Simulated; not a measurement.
**BHOZn: a spread of methods and bases**

How do the results and run time of BHOZn respond when the settings are drawn wide?

Computed with an electronic-structure code, Gaussian basis. Level: the settings change from run to run.

## 1. The relaxed structure

The geometry comes from an earlier relaxation with PBE0-D4 in a triple-zeta def2 set; it is a stationary point.

4 atoms, charge 0, spin multiplicity 1.

Atoms are counted from 1 here; the program's logs count them from 0.

Bond lengths: B1–O2 1.199 Å, B1–H4 1.173 Å. Angles: O2–B1–H4 178.5°.

## 2. PBE0/6-31G

Options: charge +1, multiplicity 2, D3(BJ) with three-body dispersion.

in.yaml reads:

```yaml
crystal:
  periodic: [false, false, false]
  atoms:
    - {symbol: B, position_ang: [0.446561, 0.324591, 0.685690]}
    - {symbol: O, position_ang: [0.126067, 1.435788, 0.368788]}
    - {symbol: Zn, position_ang: [-1.291867, -1.069698, -2.093877]}
    - {symbol: H, position_ang: [0.774740, -0.750881, 1.019098]}
basis:
  gaussian: {orbitals: 6-31G}
total_charge: 1
magnetization: {spin_polarized: true, initial_magnetization: 1}
hamiltonian: {xc: {name: PBE0}, dispersion: d3bjatm}
output: {forces: true}
```

Started as:

```
$ dft run in.yaml --threads 2 --pin off --events-out ev --progress --plain --max-ram 4352MiB
```

Log:

```text
Functional definition: PBE0
  name "PBE0"
  cite "Adamo & Barone, J. Chem. Phys. 110, 6158 (1999) doi:10.1063/1.478522"
  cite "Perdew, Burke & Ernzerhof, Phys. Rev. Lett. 77, 3865 (1996) doi:10.1103/PhysRevLett.77.3865"
  parent pbe
  parameter a = 0.25
  parameter kappa = 0.804
  parameter beta = 0.06672455060314922
  exchange = (1 - a)*pbe_x(kappa = kappa, mu = beta*pi^2/3) + a*exact_x
  correlation = pbe_c(beta = beta)
520 factors; integrals over basis functions are off by at most 4.1e-4 eV
mean field evaluation 1: about -51103.3816 eV, gradient 7.0e1 eV
mean field evaluation 2: about -50784.6423 eV, gradient 1.2e2 eV
mean field evaluation 4: about -51125.0761 eV, gradient 3.8e1 eV
mean field evaluation 8: about -51130.8667 eV, gradient 5.7e-1 eV
mean field evaluation 16: about -51130.9448 eV, gradient 2.0e-3 eV
mean field -51130.94480343 eV, -1879.0275637268 hartree, gradient 2.1e-5 eV, S^2 0.750374; 0 other end points of the search recorded, 0 dependent functions left out
the calculation of the forces begins
reference -51130.94483433 eV, -1879.0275648625 hartree; 22, 21 occupied and 27, 28 virtual orbitals, 520 factors
Total energy: -51130.99925653 eV, -1879.0295648414 hartree
Atom 0 at     0.446561     0.324591     0.685690 Å, force     0.748381    -1.779840     0.856445 eV/Å
Atom 1 at     0.126067     1.435788     0.368788 Å, force    -0.744156     1.485368    -0.892257 eV/Å
Atom 2 at    -1.291867    -1.069698    -2.093877 Å, force     0.043410     0.221032     0.096020 eV/Å
Atom 3 at     0.774740    -0.750881     1.019098 Å, force    -0.047635     0.073440    -0.060207 eV/Å
Dipole moment:    -0.282129    -1.017377    -0.564151 e Å
```

Wall time 1.5 s (2 threads of Arm Neoverse V1, shared host).

Largest force 2.112 eV/Å, ⟨S²⟩ 0.750.

## 3. wB97X/def2-TZVP

This run has high accuracy.

in.yaml: that of step 2 with these lines changed.

```diff
@@ -8,6 +8,5 @@
 basis:
-  gaussian: {orbitals: 6-31G}
-total_charge: 1
-magnetization: {spin_polarized: true, initial_magnetization: 1}
-hamiltonian: {xc: {name: PBE0}, dispersion: d3bjatm}
+  gaussian: {orbitals: def2-TZVP}
+hamiltonian: {xc: {name: wB97X}}
+accuracy: high
 output: {forces: true}
```

Same command.

Log, shortened:

```text
Functional definition: wB97X
  name "wB97X"
  cite "Chai & Head-Gordon, J. Chem. Phys. 128, 084106 (2008) doi:10.1063/1.2834918"
  cite "Becke, J. Chem. Phys. 107, 8554 (1997) doi:10.1063/1.475007"
[...]
  # The coefficients of nought are those of the uniform gas.
[...]
      + exact_x_lr(omega)
[...]
      + integral(e_c_pw_opposite_spin*poly(b97_u_opposite, 1, cos1, cos2, cos3, cos4))
1855 factors; integrals over basis functions are off by at most 1.5e-8 eV
367 factors; integrals over basis functions are off by at most 2.2e-9 eV
[...]
mean field -51161.71269603 eV, -1880.1582629248 hartree, gradient 2.9e-8 eV, S^2 0.000000; 0 other end points of the search recorded, 0 dependent functions left out
[...]
reference -51161.71269296 eV, -1880.1582628118 hartree; 22, 22 occupied and 94, 94 virtual orbitals, 1855 factors
Total energy: -51161.71269296 eV, -1880.1582628118 hartree
Atom 0 at     0.446561     0.324591     0.685690 Å, force     0.008715     0.042381     0.018991 eV/Å
Atom 1 at     0.126067     1.435788     0.368788 Å, force    -0.001287    -0.032842    -0.006604 eV/Å
Atom 2 at    -1.291867    -1.069698    -2.093877 Å, force    -0.003428    -0.000124    -0.005106 eV/Å
Atom 3 at     0.774740    -0.750881     1.019098 Å, force    -0.004000    -0.009415    -0.007282 eV/Å
Dipole moment:     0.129464    -0.502391     0.120363 e Å
```

Wall time 16 s (2 threads of Arm Neoverse V1, shared host); peak memory 0.55 GiB.

Largest force 0.047 eV/Å, dipole 2.56 D.

## 4. BCCD(T)/cc-pVTZ

This run has charge +1, multiplicity 2, restricted open-shell orbitals, correlated electrons set to outside_noble_gas.

in.yaml: that of step 3 with these lines changed.

```diff
@@ -8,5 +8,6 @@
 basis:
-  gaussian: {orbitals: def2-TZVP}
-hamiltonian: {xc: {name: wB97X}}
-accuracy: high
-output: {forces: true}
+  gaussian: {orbitals: cc-pVTZ}
+total_charge: 1
+magnetization: {spin_polarized: false, initial_magnetization: 1}
+hamiltonian: {xc: {name: HF}}
+correlation: {method: bccd_t, electrons: outside_noble_gas}
```

Launched as before.

Log, shortened:

```text
Functional definition: HF
  name "HF"
  cite "Fock, Z. Phys. 61, 126 (1930) doi:10.1007/BF01340294"
  parent pbe
[...]
948 factors; integrals over basis functions are off by at most 1.1e-3 eV
[...]
mean field -51096.67224382 eV, -1877.7680703919 hartree, gradient 3.6e-6 eV, S^2 0.750000; 0 other end points of the search recorded, 0 dependent functions left out
[...]
11 core orbitals not correlated: weight in the atoms' cores, before any rotation towards them, 1.000 or more for the frozen orbitals, at most 0.000 for the correlated occupied ones
reference -51096.67224382 eV, -1877.7680703919 hartree; 11, 10 occupied and 120, 121 virtual orbitals, 948 factors
second order -21.74648334 eV of doubles, -0.00630419 eV of singles
cycle   1  -19.84292411 eV  change     1.9e0 eV  update   1.2e-1
[...]
cycle  12  -20.57771910 eV  change   -1.9e-5 eV  update   1.0e-5
perturbative correction -0.77429451 eV, -0.0284547985 hartree
Total energy: -51118.02425743 eV, -1878.5527424192 hartree
```

Wall time 31 s (2 threads of Arm Neoverse V1, shared host); peak memory 1.6 GiB.

## 5. PBE0-DH/cc-pVDZ

in.yaml: that of step 4 with these lines changed.

```diff
@@ -8,6 +8,4 @@
 basis:
-  gaussian: {orbitals: cc-pVTZ}
-total_charge: 1
-magnetization: {spin_polarized: false, initial_magnetization: 1}
-hamiltonian: {xc: {name: HF}}
-correlation: {method: bccd_t, electrons: outside_noble_gas}
+  gaussian: {orbitals: cc-pVDZ}
+hamiltonian: {xc: {name: PBE0-DH}}
+output: {forces: true}
```

Launched as before.

Log, shortened:

```text
Functional definition: PBE0-DH
  name "PBE0-DH"
  cite "Brémond & Adamo, J. Chem. Phys. 135, 024106 (2011) doi:10.1063/1.3604569"
  cite "Perdew, Burke & Ernzerhof, Phys. Rev. Lett. 77, 3865 (1996) doi:10.1103/PhysRevLett.77.3865"
[...]
784 factors; integrals over basis functions are off by at most 7.6e-4 eV
[...]
mean field -51145.70685158 eV, -1879.5700589905 hartree, gradient 4.7e-6 eV, S^2 0.000000; 0 other end points of the search recorded, 0 dependent functions left out
7 core orbitals not correlated: weight in the atoms' cores, before any rotation towards them, 1.000 or more for the frozen orbitals, at most 0.000 for the correlated occupied ones
reference -51145.70687186 eV, -1879.5700597356 hartree; 15, 15 occupied and 54, 54 virtual orbitals, 784 factors
second order -29.42512472 eV of doubles, -0.00000000 eV of singles
[...]
Total energy: -51149.38501245 eV, -1879.7052289092 hartree
Atom 0 at     0.446561     0.324591     0.685690 Å, force     0.049794    -0.081604     0.062246 eV/Å
Atom 1 at     0.126067     1.435788     0.368788 Å, force    -0.061163     0.182961    -0.064636 eV/Å
Atom 2 at    -1.291867    -1.069698    -2.093877 Å, force    -0.013352    -0.007726    -0.020922 eV/Å
Atom 3 at     0.774740    -0.750881     1.019098 Å, force     0.024721    -0.093631     0.023312 eV/Å
Dipole moment:     0.119350    -0.440811     0.114151 e Å
```

It took 4.1 s on 2 threads of Arm Neoverse V1, shared host.

Largest force 0.203 eV/Å, dipole 2.26 D.

## 6. revPBE/def2-TZVPP

This run has multiplicity 3, D3(BJ) dispersion, relativity set to scalar.

in.yaml: that of step 5 with these lines changed.

```diff
@@ -8,4 +8,4 @@
 basis:
-  gaussian: {orbitals: cc-pVDZ}
-hamiltonian: {xc: {name: PBE0-DH}}
-output: {forces: true}
+  gaussian: {orbitals: def2-TZVPP}
+magnetization: {spin_polarized: true, initial_magnetization: 2}
+hamiltonian: {xc: {name: revPBE}, dispersion: d3bj, pseudopotentials: {relativity: scalar}}
```

The command is unchanged.

Log, shortened:

```text
Functional definition: revPBE
  name "revPBE"
  cite "Zhang & Yang, Phys. Rev. Lett. 80, 890 (1998) doi:10.1103/PhysRevLett.80.890"
  cite "Perdew, Burke & Ernzerhof, Phys. Rev. Lett. 77, 3865 (1996) doi:10.1103/PhysRevLett.77.3865"
[...]
878 factors; their error is unknown
[...]
mean field -51513.72807330 eV, -1893.0945894349 hartree, gradient 4.3e-6 eV, S^2 2.002356; 9 other end points of the search recorded, 0 dependent functions left out
reference -51513.72812982 eV, -1893.0945915119 hartree; 23, 21 occupied and 117, 119 virtual orbitals, 878 factors
Total energy: -51513.86398892 eV, -1893.0995842418 hartree
Relativity: scalar
```

Wall time 16 s (2 threads of Arm Neoverse V1, shared host).

⟨S²⟩ 2.002.

## 7. revPBE/def2-TZVPD

Set apart from the defaults: atoms shaken by 0.08 Å, D3(BJ) dispersion, high accuracy.

in.yaml reads:

```yaml
crystal:
  periodic: [false, false, false]
  atoms:
    - {symbol: B, position_ang: [0.481081, 0.338813, 0.777642]}
    - {symbol: O, position_ang: [0.079783, 1.361759, 0.378295]}
    - {symbol: Zn, position_ang: [-1.318470, -0.965499, -2.259101]}
    - {symbol: H, position_ang: [0.774489, -0.768483, 0.892936]}
basis:
  gaussian: {orbitals: def2-TZVPD}
hamiltonian: {xc: {name: revPBE}, dispersion: d3bj}
accuracy: high
output: {forces: true}
```

The command is unchanged.

Log, shortened:

```text
Functional definition: revPBE
  name "revPBE"
  cite "Zhang & Yang, Phys. Rev. Lett. 80, 890 (1998) doi:10.1103/PhysRevLett.80.890"
  cite "Perdew, Burke & Ernzerhof, Phys. Rev. Lett. 77, 3865 (1996) doi:10.1103/PhysRevLett.77.3865"
[...]
2115 factors; integrals over basis functions are off by at most 6.2e-9 eV
[...]
mean field -51157.25432407 eV, -1879.9944207771 hartree, gradient 9.3e-8 eV, S^2 0.000000; 0 other end points of the search recorded, 0 dependent functions left out
[...]
reference -51157.25432945 eV, -1879.9944209750 hartree; 22, 22 occupied and 115, 115 virtual orbitals, 2115 factors
Total energy: -51157.38316481 eV, -1879.9991555871 hartree
Atom 0 at     0.481081     0.338813     0.777642 Å, force     0.996770    -3.459125     0.553391 eV/Å
Atom 1 at     0.079783     1.361759     0.378295 Å, force    -1.380969     4.112689    -1.091123 eV/Å
Atom 2 at    -1.318470    -0.965499    -2.259101 Å, force    -0.000837    -0.002035    -0.001328 eV/Å
Atom 3 at     0.774489    -0.768483     0.892936 Å, force     0.385037    -0.651529     0.539060 eV/Å
Dipole moment:     0.168021    -0.395577     0.174721 e Å
```

Wall time 6.5 s (2 threads of Arm Neoverse V1, shared host); peak memory 0.35 GiB.

Largest force 4.473 eV/Å, dipole 2.23 D.

## 8. B97/ANO-RCC-VTZP

Set apart from the defaults: a grid of angular degree 11.

in.yaml reads:

```yaml
crystal:
  periodic: [false, false, false]
  atoms:
    - {symbol: B, position_ang: [0.446561, 0.324591, 0.685690]}
    - {symbol: O, position_ang: [0.126067, 1.435788, 0.368788]}
    - {symbol: Zn, position_ang: [-1.291867, -1.069698, -2.093877]}
    - {symbol: H, position_ang: [0.774740, -0.750881, 1.019098]}
basis:
  gaussian: {orbitals: ANO-RCC-VTZP, final_grid: {core_spheres: 5, valence_spheres: 4, degree: 11}}
hamiltonian: {xc: {name: B97}}
```

The command is unchanged.

Log, shortened:

```text
Functional definition: B97
  name "B97"
  cite "Becke, J. Chem. Phys. 107, 8554 (1997) doi:10.1063/1.475007"
[...]
      + integral(e_c_pw_opposite_spin*poly(b97_u_opposite, cos0, cos1, cos2))
1129 factors; their error is unknown
[...]
mean field -51609.61598308 eV, -1896.6184051240 hartree, gradient 4.4e-5 eV, S^2 0.000000; 0 other end points of the search recorded, 0 dependent functions left out
reference -51609.61601103 eV, -1896.6184061512 hartree; 22, 22 occupied and 111, 111 virtual orbitals, 1129 factors
Total energy: -51609.61601103 eV, -1896.6184061512 hartree
Relativity: scalar
```

Wall time 2.2 s (2 threads of Arm Neoverse V1, shared host).

## 9. wB97/def2-mTZVPP

Options: charge +1, multiplicity 2, restricted open-shell orbitals, a point charge of -1.00 e beside it, high accuracy.

in.yaml: that of step 8 with these lines changed.

```diff
@@ -8,3 +8,7 @@
 basis:
-  gaussian: {orbitals: ANO-RCC-VTZP, final_grid: {core_spheres: 5, valence_spheres: 4, degree: 11}}
-hamiltonian: {xc: {name: B97}}
+  gaussian: {orbitals: def2-mTZVPP, point_charges: [{charge: -1.00, position_ang: [4.089, -0.619, 0.469]}]}
+total_charge: 1
+magnetization: {spin_polarized: false, initial_magnetization: 1}
+hamiltonian: {xc: {name: wB97}}
+accuracy: high
+output: {forces: true}
```

The command is unchanged.

Log, shortened:

```text
Functional definition: wB97
  name "wB97"
  cite "Chai & Head-Gordon, J. Chem. Phys. 128, 084106 (2008) doi:10.1063/1.2834918"
  cite "Becke, J. Chem. Phys. 107, 8554 (1997) doi:10.1063/1.475007"
[...]
  # The coefficients of nought are those of the uniform gas.
[...]
      + integral(e_c_pw_opposite_spin*poly(b97_u_opposite, 1, cos1, cos2, cos3, cos4))
1532 factors; integrals over basis functions are off by at most 4.3e-8 eV
447 factors; integrals over basis functions are off by at most 1.9e-9 eV
[...]
mean field -51157.82122102 eV, -1880.0152538559 hartree, gradient 1.1e-8 eV, S^2 0.750000; 0 other end points of the search recorded, 0 dependent functions left out
[...]
reference -51157.82122057 eV, -1880.0152538393 hartree; 22, 21 occupied and 59, 60 virtual orbitals, 1532 factors
Total energy: -51157.82122057 eV, -1880.0152538393 hartree
Atom 0 at     0.446561     0.324591     0.685690 Å, force     1.024412    -0.441532     0.529614 eV/Å
Atom 1 at     0.126067     1.435788     0.368788 Å, force    -0.787946     0.321698    -0.678199 eV/Å
Atom 2 at    -1.291867    -1.069698    -2.093877 Å, force     0.373340     0.312730     0.283420 eV/Å
Atom 3 at     0.774740    -0.750881     1.019098 Å, force     0.010834    -0.159084    -0.035167 eV/Å
Dipole moment:    -0.068406    -1.082139    -0.473512 e Å
```

Run time: 20 s. Hardware: 2 threads of Arm Neoverse V1, shared host; peak memory 0.58 GiB.

Largest force 1.235 eV/Å.

## 10. HF/pcseg-2

Set apart from the defaults: finite nuclei.

in.yaml reads:

```yaml
crystal:
  periodic: [false, false, false]
  atoms:
    - {symbol: B, position_ang: [0.446561, 0.324591, 0.685690]}
    - {symbol: O, position_ang: [0.126067, 1.435788, 0.368788]}
    - {symbol: Zn, position_ang: [-1.291867, -1.069698, -2.093877]}
    - {symbol: H, position_ang: [0.774740, -0.750881, 1.019098]}
basis:
  gaussian: {orbitals: pcseg-2, nuclear_model: gaussian}
hamiltonian: {xc: {name: HF}}
```

Launched as before.

Log:

```text
Functional definition: HF
  name "HF"
  cite "Fock, Z. Phys. 61, 126 (1930) doi:10.1007/BF01340294"
  parent pbe
  exchange = exact_x
  correlation = 0
1070 factors; their error is unknown
mean field evaluation 1: about -51098.3874 eV, gradient 4.3e1 eV
mean field evaluation 2: about -51099.5089 eV, gradient 4.0e1 eV
mean field evaluation 4: about -51102.2068 eV, gradient 5.1e-1 eV
mean field evaluation 8: about -51102.2083 eV, gradient 1.2e-1 eV
mean field -51103.27663953 eV, -1878.0107774576 hartree, gradient 2.8e-5 eV, S^2 0.000000; 0 other end points of the search recorded, 0 dependent functions left out
reference -51103.27663953 eV, -1878.0107774576 hartree; 22, 22 occupied and 108, 108 virtual orbitals, 1070 factors
Total energy: -51103.27663953 eV, -1878.0107774576 hartree
```

Run time: 0.7 s. Hardware: 2 threads of Arm Neoverse V1, shared host.

## 11. The runs in one table

```csv
level,charge,multiplicity,geometry,functions,energy (eV),time
PBE0/6-31G,1,2,relaxed,49,-51130.999,1.5 s
wB97X/def2-TZVP,0,1,relaxed,116,-51161.713,16 s
BCCD(T)/cc-pVTZ,1,2,relaxed,142,-51118.024,31 s
PBE0-DH/cc-pVDZ,0,1,relaxed,76,-51149.385,4.1 s
revPBE/def2-TZVPP,0,3,relaxed,140,-51513.864,16 s
revPBE/def2-TZVPD,0,1,shaken,137,-51157.383,6.5 s
B97/ANO-RCC-VTZP,0,1,relaxed,133,-51609.616,2.2 s
wB97/def2-mTZVPP,1,2,"relaxed, point charge",81,-51157.821,20 s
HF/pcseg-2,0,1,relaxed,130,-51103.277,0.7 s
```

## 12. Outcome

| quantity | value |
| --- | --- |
| runs | 9 |
| quickest | HF/pcseg-2, 0.7 s |
| slowest | BCCD(T)/cc-pVTZ, 31 s |
| spread of total energies, same state and geometry | 506.3 eV |
| dipole, same state and geometry | 2.26 to 2.56 D |

BCCD(T)/cc-pVTZ took 44 times as long as HF/pcseg-2. The jobs differ in tasks and options as well as level. The totals spread over 506 eV; they can't be compared across methods or bases. Some of these runs are scalar-relativistic and others not, which shifts the totals of all-electron atoms past neon by eV; core potentials, where a basis has them, take the core out of the total altogether. At the PBE0-D4/def2-TZVP geometry and in the same state, runs without warnings or point charges leave forces up to 0.20 eV/Å (PBE0-DH/cc-pVDZ), against 4.5 eV/Å where the atoms were moved.
